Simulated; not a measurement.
**BeBH₃ (singlet): from Hartree-Fock to the top rungs at distance Be2–H5 = 2.953 Å, 6-31G**

Aim: climb from Hartree-Fock through coupled cluster and multireference methods for BeBH₃ (singlet) at one geometry and basis, and see what each rung misses.

Program: an electronic-structure code, Gaussian basis. Level of theory: 6-31G, core rule «outside noble gas», up to 2 orbitals frozen. These are calculated values, not measurements.

Plan: UHF; CCSD(T) on RHF; CCSD(T) on UHF; BCCD(T) on RHF; CISD; CCSDT(Q) on RHF; CCSDT(Q) on UHF; CCSDTQ on RHF; CASSCF and MRCISD+Q, 2 electrons in 2 orbitals; CASSCF and NEVPT2, 2 electrons in 2 orbitals; Full CI.

38 further runs of the same task are left out: 22 for a known fault of the program, 13 that didn't finish, 3 set aside as unsound or not needed. Runs told in other sessions of the task aren't counted.

**1. The geometry**

The geometry derives from a PBE0/def2-TZVP stationary point (not a proven minimum). One bond is set to the value named and the two fragments are kept rigid.

5 atoms, charge 0, spin multiplicity 1.

Atoms are counted from 1 here; the program's logs count them from 0.

Bond lengths: B1–Be2 1.873 Å, B1–H3 1.202 Å, B1–H4 1.202 Å. Angles: Be2–B1–H3 123.4°, Be2–B1–H4 123.4°, H3–B1–H4 113.2°.

In the tables R marks a restricted determinant and U an unrestricted one; 'pair' is the active space of 2 electrons in 2 orbitals; energies count from the table's Hartree-Fock row.

**2. UHF**

in.yaml reads:

```yaml
crystal:
  periodic: [false, false, false]
  atoms:
    - {symbol: B, position_ang: [0.000000, 0.000000, 0.893401]}
    - {symbol: Be, position_ang: [0.000000, 0.000000, -0.979760]}
    - {symbol: H, position_ang: [0.000000, 1.003181, 1.555257]}
    - {symbol: H, position_ang: [0.000000, -1.003180, 1.555257]}
    - {symbol: H, position_ang: [0.000000, 0.000000, -3.932760]}
basis:
  gaussian: {orbitals: 6-31G}
magnetization: {spin_polarized: true, initial_magnetization: 0}
hamiltonian: {xc: hf}
output: {orbitals: {seedname: orbitals}}
```

Launch:

```bash
$ dft run in.yaml --threads 1 --pin off --events-out ev --progress --plain --max-ram 2393MiB
```

The log of the run:

```text
Functional definition: HF
  name "HF"
  cite "Fock, Z. Phys. 61, 126 (1930) doi:10.1007/BF01340294"
  parent pbe
  exchange = exact_x
  correlation = 0
347 factors; integrals over basis functions are off by at most 2.5e-4 eV
mean field evaluation 1: about -1108.0853 eV, gradient 1.2e1 eV
mean field evaluation 2: about -1108.0802 eV, gradient 1.2e1 eV
mean field evaluation 4: about -1110.8036 eV, gradient 1.5e0 eV
mean field evaluation 8: about -1110.8565 eV, gradient 4.1e-5 eV
mean field evaluation 16: about -1112.1568 eV, gradient 7.6e-2 eV
mean field evaluation 32: about -1111.6183 eV, gradient 1.5e0 eV
mean field evaluation 64: about -1109.1464 eV, gradient 4.2e0 eV
mean field evaluation 96: about -1111.5235 eV, gradient 3.2e0 eV
mean field -1112.15685898 eV, -40.8710107204 hartree, gradient 1.2e-5 eV, S^2 0.864458; 4 other end points of the search recorded, 0 dependent functions left out
reference -1112.15685898 eV, -40.8710107204 hartree; 6, 6 occupied and 18, 18 virtual orbitals, 347 factors
Total energy: -1112.15685898 eV, -40.8710107204 hartree
```

Run time: 0.21 s. Hardware: 1 thread of AMD EPYC 9B14, shared host.

From the report: ⟨S²⟩ of the determinant 0.864 (pure singlet: 0.00). The determinant of HF (⟨S²⟩ 0.86) is far from a pure spin state, so its energy mixes those of several spin states; that is harmless only where they are near-degenerate.

The unrestricted solution breaks the spin symmetry, so the restricted determinant is unstable here.

**3. CCSD(T) on RHF**

in.yaml: that of step 2 with these lines changed.

```diff
@@ -10,4 +10,3 @@
   gaussian: {orbitals: 6-31G}
-magnetization: {spin_polarized: true, initial_magnetization: 0}
-hamiltonian: {xc: hf}
-output: {orbitals: {seedname: orbitals}}
+magnetization: {spin_polarized: false}
+correlation: {method: ccsd_t, electrons: outside_noble_gas}
```

Launched as before.

The log of the run:

```text
Functional definition: HF
  name "HF"
  cite "Fock, Z. Phys. 61, 126 (1930) doi:10.1007/BF01340294"
  parent pbe
  exchange = exact_x
  correlation = 0
347 factors; integrals over basis functions are off by at most 2.5e-4 eV
mean field evaluation 1: about -1108.0853 eV, gradient 1.7e1 eV
mean field evaluation 2: about -1108.0802 eV, gradient 1.7e1 eV
mean field evaluation 4: about -1110.8036 eV, gradient 2.1e0 eV
mean field evaluation 8: about -1110.8565 eV, gradient 4.6e-5 eV
mean field evaluation 16: about -1110.8663 eV, gradient 7.1e-2 eV
mean field evaluation 32: about -1110.8059 eV, gradient 3.3e0 eV
mean field evaluation 64: about -1086.7694 eV, gradient 2.1e0 eV
mean field -1110.85646493 eV, -40.8232221207 hartree, gradient 1.6e-6 eV, S^2 0.000000; 4 other end points of the search recorded, 0 dependent functions left out; unrestricted orbitals would lower it
determinant -1110.85646493 eV, -40.8232221207 hartree, with singles and doubles -1114.66761615 eV, -40.9632793445 hartree
determinant -1096.24671005 eV, -40.2863235317 hartree, with no singles and doubles
mean field evaluation 96: about -1110.8036 eV, gradient 1.5e0 eV
mean field evaluation 128: about -1112.0909 eV, gradient 2.3e0 eV
unrestricted determinant -1112.15685898 eV, -40.8710107204 hartree, S^2 0.8645
2 core orbitals not correlated: weight in the atoms' cores, before any rotation towards them, 1.000 or more for the frozen orbitals, at most 0.000 for the correlated occupied ones
reference -1110.85646493 eV, -40.8232221207 hartree; 4, 4 occupied and 18, 18 virtual orbitals, 347 factors
second order -2.43647884 eV of doubles, -0.00000000 eV of singles
cycle   1  -3.10048784 eV  change   -6.7e-1 eV  update   1.3e-1
cycle   2  -3.76953078 eV  change   -6.7e-1 eV  update   8.2e-2
cycle   3  -3.82077679 eV  change   -5.1e-2 eV  update   2.4e-2
cycle   4  -3.80221854 eV  change    1.9e-2 eV  update   7.9e-3
cycle   5  -3.81115218 eV  change   -8.9e-3 eV  update   3.4e-3
cycle   6  -3.81186976 eV  change   -7.2e-4 eV  update   1.0e-3
cycle   7  -3.81045755 eV  change    1.4e-3 eV  update   4.4e-4
cycle   8  -3.81112676 eV  change   -6.7e-4 eV  update   2.3e-4
cycle   9  -3.81115224 eV  change   -2.5e-5 eV  update   8.2e-5
cycle  10  -3.81106516 eV  change    8.7e-5 eV  update   2.6e-5
cycle  11  -3.81107436 eV  change   -9.2e-6 eV  update   7.0e-6
cycle  12  -3.81107677 eV  change   -2.4e-6 eV  update   2.1e-6
perturbative correction -0.11281773 eV, -0.0041459750 hartree
WARN: these amplitudes may be one of several solutions (largest doubles amplitude 0.43, level shift 0.02 eV)
Total energy: -1114.78035943 eV, -40.9674225838 hartree
```

Run time: 0.36 s. Hardware: 1 thread of AMD EPYC 9B14, shared host.

From the report: correlation -3.9239 eV; T1 0.051; largest double amplitude 0.43. The report flags that the cluster equations may have other roots.

**4. CCSD(T) on UHF**

in.yaml: that of step 3 with these lines changed.

```diff
@@ -10,3 +10,3 @@
   gaussian: {orbitals: 6-31G}
-magnetization: {spin_polarized: false}
+magnetization: {spin_polarized: true, initial_magnetization: 0}
 correlation: {method: ccsd_t, electrons: outside_noble_gas}
```

Same command.

The log of the run:

```text
Functional definition: HF
  name "HF"
  cite "Fock, Z. Phys. 61, 126 (1930) doi:10.1007/BF01340294"
  parent pbe
  exchange = exact_x
  correlation = 0
347 factors; integrals over basis functions are off by at most 2.5e-4 eV
mean field evaluation 1: about -1108.0853 eV, gradient 1.2e1 eV
mean field evaluation 2: about -1108.0802 eV, gradient 1.2e1 eV
mean field evaluation 4: about -1110.8036 eV, gradient 1.5e0 eV
mean field evaluation 8: about -1110.8565 eV, gradient 4.1e-5 eV
mean field evaluation 16: about -1112.1567 eV, gradient 9.8e-5 eV
mean field evaluation 32: about -1110.8565 eV, gradient 3.1e-4 eV
mean field evaluation 64: about -1110.6657 eV, gradient 9.0e-2 eV
mean field evaluation 96: about -1111.3690 eV, gradient 2.4e0 eV
mean field evaluation 128: about -1111.7647 eV, gradient 3.6e0 eV
mean field evaluation 160: about -1110.3321 eV, gradient 1.5e0 eV
mean field evaluation 192: about -1110.3436 eV, gradient 5.0e-1 eV
mean field evaluation 224: about -1110.3994 eV, gradient 2.2e-1 eV
mean field evaluation 256: about -1110.6624 eV, gradient 4.9e-2 eV
mean field evaluation 288: about -1109.5802 eV, gradient 1.1e-3 eV
mean field evaluation 320: about -1112.1529 eV, gradient 4.1e-1 eV
mean field evaluation 352: about -1108.0397 eV, gradient 6.9e0 eV
mean field evaluation 384: about -1108.8576 eV, gradient 3.6e0 eV
mean field evaluation 416: about -1112.1568 eV, gradient 6.6e-2 eV
mean field evaluation 448: about -1110.4954 eV, gradient 4.7e-1 eV
mean field evaluation 480: about -1110.3738 eV, gradient 3.4e-1 eV
mean field evaluation 512: about -1110.8663 eV, gradient 5.8e-2 eV
mean field -1112.15685898 eV, -40.8710107204 hartree, gradient 1.4e-6 eV, S^2 0.864458; 14 other end points of the search recorded, 0 dependent functions left out
determinant -1112.15685898 eV, -40.8710107204 hartree, with singles and doubles -1114.48476405 eV, -40.9565596539 hartree
determinant -1110.66267426 eV, -40.8161004449 hartree, with singles and doubles -1113.29553512 eV, -40.9128562967 hartree
determinant -1109.58023166 eV, -40.7763214129 hartree, with singles and doubles -1111.81556488 eV, -40.8584683938 hartree
determinant -1108.82979670 eV, -40.7487434371 hartree, with singles and doubles -1111.31493488 eV, -40.8400705804 hartree
determinant -1110.85646493 eV, -40.8232221207 hartree, with singles and doubles -1114.66799633 eV, -40.9632933162 hartree
2 core orbitals not correlated: weight in the atoms' cores, before any rotation towards them, 1.000 or more for the frozen orbitals, at most 0.000 for the correlated occupied ones
reference -1112.15685898 eV, -40.8710107204 hartree; 4, 4 occupied and 18, 18 virtual orbitals, 347 factors
second order -1.68286126 eV of doubles, -0.00000000 eV of singles
cycle   1  -2.33257521 eV  change   -4.7e-3 eV  update   1.3e-2
cycle   2  -2.36633120 eV  change   -3.4e-2 eV  update   1.2e-2
cycle   3  -2.41516328 eV  change   -4.9e-2 eV  update   1.1e-2
cycle   4  -2.47664792 eV  change   -6.1e-2 eV  update   8.0e-3
cycle   5  -2.50295788 eV  change   -2.6e-2 eV  update   3.5e-3
cycle   6  -2.51013975 eV  change   -7.2e-3 eV  update   9.5e-4
cycle   7  -2.51135477 eV  change   -1.2e-3 eV  update   3.9e-4
cycle   8  -2.51111185 eV  change    2.4e-4 eV  update   1.6e-4
cycle   9  -2.51099611 eV  change    1.2e-4 eV  update   6.4e-5
cycle  10  -2.51103314 eV  change   -3.7e-5 eV  update   3.1e-5
cycle  11  -2.51107327 eV  change   -4.0e-5 eV  update   1.4e-5
cycle  12  -2.51107936 eV  change   -6.1e-6 eV  update   4.5e-6
perturbative correction -0.07975287 eV, -0.0029308639 hartree
Total energy: -1114.74769120 eV, -40.9662220486 hartree
```

It took 1.1 s on 1 thread of AMD EPYC 9B14, shared host.

From the report: ⟨S²⟩ of the determinant 0.864 (pure singlet: 0.00); correlation -2.5908 eV; T1 0.080; largest double amplitude 0.46. The determinant of CCSD(T) (⟨S²⟩ 0.86) is far from a pure spin state, so its energy mixes those of several spin states; high orders of coupled cluster remove much of that, low ones don't.

**5. BCCD(T) on RHF**

in.yaml: that of step 4 with these lines changed.

```diff
@@ -10,3 +10,3 @@
   gaussian: {orbitals: 6-31G}
-magnetization: {spin_polarized: true, initial_magnetization: 0}
-correlation: {method: ccsd_t, electrons: outside_noble_gas}
+magnetization: {spin_polarized: false}
+correlation: {method: bccd_t, electrons: outside_noble_gas}
```

Launched as before.

The log of the run:

```text
Functional definition: HF
  name "HF"
  cite "Fock, Z. Phys. 61, 126 (1930) doi:10.1007/BF01340294"
  parent pbe
  exchange = exact_x
  correlation = 0
347 factors; integrals over basis functions are off by at most 2.5e-4 eV
mean field evaluation 1: about -1108.0853 eV, gradient 1.7e1 eV
mean field evaluation 2: about -1108.0802 eV, gradient 1.7e1 eV
mean field evaluation 4: about -1110.8036 eV, gradient 2.1e0 eV
mean field evaluation 8: about -1110.8565 eV, gradient 4.6e-5 eV
mean field evaluation 16: about -1110.8663 eV, gradient 7.1e-2 eV
mean field evaluation 32: about -1110.8059 eV, gradient 3.3e0 eV
mean field evaluation 64: about -1086.7694 eV, gradient 2.1e0 eV
mean field -1110.85646493 eV, -40.8232221207 hartree, gradient 1.6e-6 eV, S^2 0.000000; 4 other end points of the search recorded, 0 dependent functions left out; unrestricted orbitals would lower it
determinant -1110.85646493 eV, -40.8232221207 hartree, with singles and doubles -1114.66761615 eV, -40.9632793445 hartree
determinant -1096.24671005 eV, -40.2863235317 hartree, with no singles and doubles
mean field evaluation 96: about -1110.8036 eV, gradient 1.5e0 eV
mean field evaluation 128: about -1112.0909 eV, gradient 2.3e0 eV
unrestricted determinant -1112.15685898 eV, -40.8710107204 hartree, S^2 0.8645
2 core orbitals not correlated: weight in the atoms' cores, before any rotation towards them, 1.000 or more for the frozen orbitals, at most 0.000 for the correlated occupied ones
reference -1110.85646493 eV, -40.8232221207 hartree; 4, 4 occupied and 18, 18 virtual orbitals, 347 factors
second order -2.43647884 eV of doubles, -0.00000000 eV of singles
cycle   1  -3.13580823 eV  change   -7.0e-1 eV  update   1.3e-1
cycle   2  -3.68535584 eV  change   -5.5e-1 eV  update   7.5e-2
cycle   3  -3.83749247 eV  change   -1.5e-1 eV  update   3.4e-2
cycle   4  -3.78995061 eV  change    4.8e-2 eV  update   1.0e-2
cycle   5  -3.80858312 eV  change   -1.9e-2 eV  update   5.7e-3
cycle   6  -3.80996781 eV  change   -1.4e-3 eV  update   1.1e-3
cycle   7  -3.80789155 eV  change    2.1e-3 eV  update   5.8e-4
cycle   8  -3.80822211 eV  change   -3.3e-4 eV  update   2.2e-4
cycle   9  -3.80845021 eV  change   -2.3e-4 eV  update   9.5e-5
cycle  10  -3.80834304 eV  change    1.1e-4 eV  update   3.5e-5
cycle  11  -3.80834642 eV  change   -3.4e-6 eV  update   1.0e-5
cycle  12  -3.80834813 eV  change   -1.7e-6 eV  update   3.6e-6
perturbative correction -0.10700260 eV, -0.0039322729 hartree
WARN: these amplitudes may be one of several solutions (largest doubles amplitude 0.43, level shift 0.02 eV)
Total energy: -1114.77181566 eV, -40.9671086059 hartree
```

Run time: 0.42 s. Hardware: 1 thread of AMD EPYC 9B14, shared host.

From the report: correlation -3.9154 eV; largest double amplitude 0.43. The report flags that the cluster equations may have other roots.

**6. CISD**

in.yaml: that of step 5 with these lines changed.

```diff
@@ -10,3 +10,2 @@
   gaussian: {orbitals: 6-31G}
-magnetization: {spin_polarized: false}
-correlation: {method: bccd_t, electrons: outside_noble_gas}
+correlation: {active_space: {ras: {orbitals: [4, 0, 18], electrons: 8, max_holes: 2, max_particles: 2}, fixed_orbitals: true}}
```

Same command.

The log of the run:

```text
Functional definition: HF
  name "HF"
  cite "Fock, Z. Phys. 61, 126 (1930) doi:10.1007/BF01340294"
  parent pbe
  exchange = exact_x
  correlation = 0
347 factors; integrals over basis functions are off by at most 2.5e-4 eV
mean field evaluation 1: about -1108.0853 eV, gradient 1.7e1 eV
mean field evaluation 2: about -1108.0802 eV, gradient 1.7e1 eV
mean field evaluation 4: about -1110.8036 eV, gradient 2.1e0 eV
mean field evaluation 8: about -1110.8565 eV, gradient 4.6e-5 eV
mean field evaluation 16: about -1096.1901 eV, gradient 3.4e0 eV
mean field evaluation 32: about -1097.7227 eV, gradient 9.4e0 eV
mean field -1110.85646493 eV, -40.8232221207 hartree, gradient 1.6e-6 eV, S^2 0.000000; 4 other end points of the search recorded, 0 dependent functions left out
reference -1110.85646493 eV, -40.8232221207 hartree; 6, 6 occupied and 18, 18 virtual orbitals, 347 factors
state -1114.25892320 eV, -40.9482601558 hartree
Total energy: -1114.25892320 eV, -40.9482601558 hartree
```

It took 0.39 s on 1 thread of AMD EPYC 9B14, shared host.

From the report: 2,407 determinants.

**7. CCSDT(Q) on RHF**

in.yaml: that of step 6 with these lines changed.

```diff
@@ -10,2 +10,3 @@
   gaussian: {orbitals: 6-31G}
-correlation: {active_space: {ras: {orbitals: [4, 0, 18], electrons: 8, max_holes: 2, max_particles: 2}, fixed_orbitals: true}}
+magnetization: {spin_polarized: false}
+correlation: {method: ccsdt_q, electrons: outside_noble_gas}
```

The command is unchanged.

The log of the run:

```text
Functional definition: HF
  name "HF"
  cite "Fock, Z. Phys. 61, 126 (1930) doi:10.1007/BF01340294"
  parent pbe
  exchange = exact_x
  correlation = 0
546 factors; integrals over basis functions are off by at most 2.4e-7 eV
mean field evaluation 1: about -1108.0853 eV, gradient 1.7e1 eV
mean field evaluation 2: about -1108.0802 eV, gradient 1.7e1 eV
mean field evaluation 4: about -1110.8036 eV, gradient 2.1e0 eV
mean field evaluation 8: about -1110.8565 eV, gradient 4.6e-5 eV
mean field evaluation 16: about -1110.8663 eV, gradient 7.1e-2 eV
mean field evaluation 32: about -1110.8059 eV, gradient 3.3e0 eV
mean field evaluation 64: about -1086.5670 eV, gradient 1.8e0 eV
mean field -1110.85645124 eV, -40.8232216173 hartree, gradient 1.6e-6 eV, S^2 0.000000; 4 other end points of the search recorded, 0 dependent functions left out; unrestricted orbitals would lower it
determinant -1110.85645124 eV, -40.8232216173 hartree, with singles and doubles -1114.66760865 eV, -40.9632790689 hartree
determinant -1096.24669705 eV, -40.2863230539 hartree, with no singles and doubles
mean field evaluation 96: about -1108.0853 eV, gradient 1.2e1 eV
mean field evaluation 128: about -1112.1485 eV, gradient 3.2e-1 eV
unrestricted determinant -1112.15686491 eV, -40.8710109385 hartree, S^2 0.8645
2 core orbitals not correlated: weight in the atoms' cores, before any rotation towards them, 1.000 or more for the frozen orbitals, at most 0.000 for the correlated occupied ones
reference -1110.85645124 eV, -40.8232216173 hartree; 4, 4 occupied and 18, 18 virtual orbitals, 546 factors
second order -2.43652417 eV of doubles, -0.00000000 eV of singles
cycle   1  -3.10050124 eV  change   -6.7e-1 eV  update   1.3e-1
cycle   2  -3.84001284 eV  change   -7.4e-1 eV  update   8.5e-2
cycle   3  -3.96534137 eV  change   -1.3e-1 eV  update   3.3e-2
cycle   4  -3.92088456 eV  change    4.4e-2 eV  update   1.3e-2
cycle   5  -3.94711788 eV  change   -2.6e-2 eV  update   6.8e-3
cycle   6  -3.95277488 eV  change   -5.7e-3 eV  update   3.3e-3
cycle   7  -3.94662418 eV  change    6.2e-3 eV  update   2.0e-3
cycle   8  -3.94918642 eV  change   -2.6e-3 eV  update   1.0e-3
cycle   9  -3.95040943 eV  change   -1.2e-3 eV  update   3.6e-4
cycle  10  -3.94973227 eV  change    6.8e-4 eV  update   1.7e-4
cycle  11  -3.94982954 eV  change   -9.7e-5 eV  update   9.8e-5
cycle  12  -3.94984848 eV  change   -1.9e-5 eV  update   4.9e-5
cycle  13  -3.94987704 eV  change   -2.9e-5 eV  update   2.3e-5
cycle  14  -3.94987563 eV  change    1.4e-6 eV  update   7.8e-6
cycle  15  -3.94987533 eV  change    3.1e-7 eV  update   3.4e-6
cycle  16  -3.94987482 eV  change    5.0e-7 eV  update   1.5e-6
cycle  17  -3.94987379 eV  change    1.0e-6 eV  update   7.3e-7
cycle  18  -3.94987424 eV  change   -4.4e-7 eV  update   3.1e-7
perturbative correction -0.00562417 eV, -0.0002066844 hartree
WARN: these amplitudes may be one of several solutions (largest doubles amplitude 0.46, level shift 0.02 eV)
Total energy: -1114.81194964 eV, -40.9685835027 hartree
```

It took 0.9 s on 1 thread of AMD EPYC 9B14, shared host.

From the report: correlation -3.9555 eV; T1 0.053; largest double amplitude 0.46. The report flags that the cluster equations may have other roots.

[end of part 1 of 2]
